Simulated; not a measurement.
# CaGa4: a trial structure relaxed

The task: take a trial cell of CaGa4 to zero force and stress.

Program: an electronic-structure code. Level of theory: DFT PBE, scalar-relativistic, plane waves, PAW. These are calculated values, not measurements.

## (1) Starting point

Symmetry: Im-3m, No. 229, cubic system. Conventional cell: a = 5.856 Å, b = 5.856 Å, c = 5.856 Å, α = 90.00°, β = 90.00°, γ = 90.00°. Around Ca (site symmetry m-3m) lie 8 Ga at 2.54 Å. Around Ga (site symmetry -3m) lie 2 Ca at 2.54 Å.

Structure file:

```xyz
5
Lattice="-2.9279 2.9279 2.9279 2.9279 -2.9279 2.9279 2.9279 2.9279 -2.9279" Properties=species:S:1:pos:R:3 pbc="T T T"
Ca    0.0000    0.0000    0.0000
Ga    1.4639    1.4639   -1.4639
Ga    1.4639   -1.4639    1.4639
Ga   -1.4639    1.4639    1.4639
Ga    1.4639    1.4639    1.4639
```

Recipe of the guess: species swapped into a database cell of CrGa4 (Im-3m, No. 229), with Ca on the Cr sites. Lengths come from tabulated atomic sizes and are only a guess.

## (2) A first look at the guess

input.yaml reads:

```yaml
crystal:
  lattice:
    - [-2.92788513, 2.92788513, 2.92788513]
    - [2.92788513, -2.92788513, 2.92788513]
    - [2.92788513, 2.92788513, -2.92788513]
  atoms:
    - { symbol: Ca, position: [0.0, 0.0, 0.0] }
    - { symbol: Ga, position: [0.0, 0.0, 0.5] }
    - { symbol: Ga, position: [0.0, 0.5, 0.0] }
    - { symbol: Ga, position: [0.5, 0.0, 0.0] }
    - { symbol: Ga, position: [0.5, 0.5, 0.5] }
basis:
  ecutwfc: 420
kpoints:
  mp_grid: { grid: [4, 4, 4] }
hamiltonian:
  xc: pbe
scf:
  occupations: { method: gaussian, width: 0.1 }
  lower_state_search: "off"
output:
  forces: true
  stress: true
  eigenvalues: true
```

Launch:

```bash
$ dft run input.yaml --threads 1 --pin off --max-ram 2560MiB --backend cpu --events-out ev --progress --plain --runs-dir out
```

Standard output (excerpt; [...] marks lines left out):

```text
[...]
SCF converged after 7 iterations
Free energy (F): -16944.857183 eV
[...]
E sigma→0 (E₀):  -16944.843201 eV
Entropy (-TS):   -0.027963 eV (-5.593 meV/atom)
Fermi energy:    9.036205 eV
[...]
--- Forces (eV/Å), atoms counted from 1 ---
  atom   1  Ca    -0.00000000     0.00000000    -0.00000000
  atom   2  Ga     0.00000000    -0.00000000     0.00000000
  atom   3  Ga     0.00000000    -0.00000000     0.00000000
  atom   4  Ga     0.00000000    -0.00000000    -0.00000000
  atom   5  Ga     0.00000000    -0.00000000    -0.00000000
[...]
--- Stress (GPa, compression-positive) ---
       19.042604       0.000000       0.000000
        0.000000      19.042604      -0.000000
        0.000000       0.000000      19.042604
  P = ⅓ Tr σ = 19.0426 GPa (190.426 kbar)
--- Band table (eV; the first three rows and the last of 8) ---
[...]
```

Wall time 2.4 s (1 thread of Arm Neoverse V1, shared host); peak memory 0.34 GiB.

Read-out: pressure 19.0 GPa, largest force 0.00 eV/Å, gap on this mesh none (metal). A guess like this is first relaxed loosely on the coarse mesh.

(Continued in part 2 of 3.)
